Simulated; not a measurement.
Relaxation of a periodic cell of 41 atoms, Si20BC20 (host SiC, host structure P3m1, interstitial B), to a largest force component of 0.03 eV/Å in at most 60 steps.

These are results of DFT PBE-D3(BJ), scalar-relativistic, plane waves, PAW, not measurements. Settings: PAW set soft_1, cutoff 420 eV, k mesh 2x2x1, fermi-dirac smearing 0.05 eV, spin collinear.

```xyz
41
Lattice="-3.0765 -5.3287 0.0000 4.6148 -2.6644 0.0000 0.0000 0.0000 12.5837" Properties=species:S:1:pos:R:3
Si 0.000 -5.329 5.030
Si 0.000 -5.329 10.068
Si 0.000 -3.552 0.001
Si 1.538 -4.441 2.516
Si 0.000 -3.552 7.547
C 0.000 -5.329 11.960
C 1.538 -4.441 4.405
C 0.000 -3.552 1.889
C 0.000 -5.329 6.918
C 0.000 -3.552 9.439
Si -1.538 -2.664 5.030
Si -1.538 -2.664 10.068
Si 3.077 -3.552 0.001
Si 0.000 -1.776 2.516
Si 3.077 -3.552 7.547
C -1.538 -2.664 11.960
C 0.000 -1.776 4.405
C 3.077 -3.552 1.889
C -1.538 -2.664 6.918
C 3.077 -3.552 9.439
Si 1.538 -2.664 5.030
Si 1.538 -2.664 10.068
Si 1.538 -0.888 0.001
Si 3.077 -1.776 2.516
Si 1.538 -0.888 7.547
C 1.538 -2.664 11.960
C 3.077 -1.776 4.405
C 1.538 -0.888 1.889
C 1.538 -2.664 6.918
C 1.538 -0.888 9.439
Si 0.000 0.000 5.030
Si 0.000 0.000 10.068
Si 1.538 -6.217 0.001
Si -1.538 -4.441 2.516
Si 1.538 -6.217 7.547
C 0.000 0.000 11.960
C -1.538 -4.441 4.405
C 1.538 -6.217 1.889
C 0.000 0.000 6.918
C 1.538 -6.217 9.439
B 1.568 -2.668 1.301
```

**Question.** Where does it end, and by what steps?

**Answer.** The run converged. Limits of this set-up: coarse k mesh, a small cell, in which the defect meets its images. After 16 steps the energy has fallen by 2.339 eV; B41 moved furthest, 0.79 Å. Parted: Si3–B41 (2.22 → 2.79 Å), Si13–B41 (2.18 → 2.83 Å), Si23–B41 (2.20 → 2.79 Å).

| step | energy less start (eV) | largest force component (eV/Å) | accepted |
| --- | --- | --- | --- |
| 0 | 0.0000 | 2.115 | yes |
| 1 | -0.6564 | 1.283 | yes |
| 2 | -1.2058 | 0.768 | yes |
| 3 | -1.2888 | 0.360 | yes |
| 4 | -1.3063 | 0.064 | yes |
| 5 | -1.3081 | 0.046 | yes |
| 6 | -1.3085 | 0.048 | yes |
| 7 | -1.3088 | 0.071 | yes |
| 8 | -1.3232 | 1.032 | yes |
| 9 | -1.3546 | 1.024 | yes |
| 10 | -1.7254 | 1.412 | yes |
| 11 | -1.8920 | 2.285 | yes |
| 12 | -2.2990 | 0.484 | yes |
| 13 | -2.2702 | 0.941 | no |
| 14 | -2.3369 | 0.067 | yes |
| 15 | -2.3390 | 0.042 | yes |
| 16 | -2.3393 | 0.011 | yes |

```xyz
41
Lattice="-3.0765 -5.3287 0.0000 4.6148 -2.6644 0.0000 0.0000 0.0000 12.5837" Properties=species:S:1:pos:R:3
Si -0.004 -5.326 5.067
Si 0.004 -5.331 10.027
Si 0.000 -3.550 -0.083
Si 1.532 -4.575 2.620
Si 0.011 -3.548 7.516
C 0.007 -5.333 11.929
C 1.535 -4.472 4.449
C 0.073 -3.486 1.814
C 0.002 -5.329 6.928
C 0.003 -3.555 9.406
Si -1.541 -2.682 5.053
Si -1.536 -2.664 10.018
Si 3.076 -3.552 -0.096
Si -0.176 -1.674 2.624
Si 3.070 -3.548 7.509
C -1.541 -2.665 11.910
C -0.038 -1.754 4.453
C 2.951 -3.480 1.804
C -1.539 -2.671 6.919
C 3.079 -3.553 9.399
Si 1.532 -2.660 4.946
Si 1.540 -2.665 10.007
Si 1.536 -0.890 -0.083
Si 3.191 -1.703 2.619
Si 1.541 -0.899 7.516
C 1.537 -2.663 11.885
C 3.102 -1.757 4.449
C 1.518 -0.984 1.814
C 1.539 -2.664 6.870
C 1.542 -0.889 9.406
Si 0.014 0.012 5.053
Si 0.001 -0.001 10.018
Si 1.547 -6.222 -0.044
Si -1.462 -4.484 2.547
Si 1.538 -6.216 7.535
C -0.001 0.003 11.910
C -1.524 -4.448 4.413
C 1.616 -6.261 1.845
C 0.005 0.005 6.919
C 1.542 -6.219 9.416
B 1.514 -2.650 2.085
```

Time of the run: 4.2 min on 2 threads of Arm Neoverse V1, with other jobs on the host, peak memory 1 GiB.
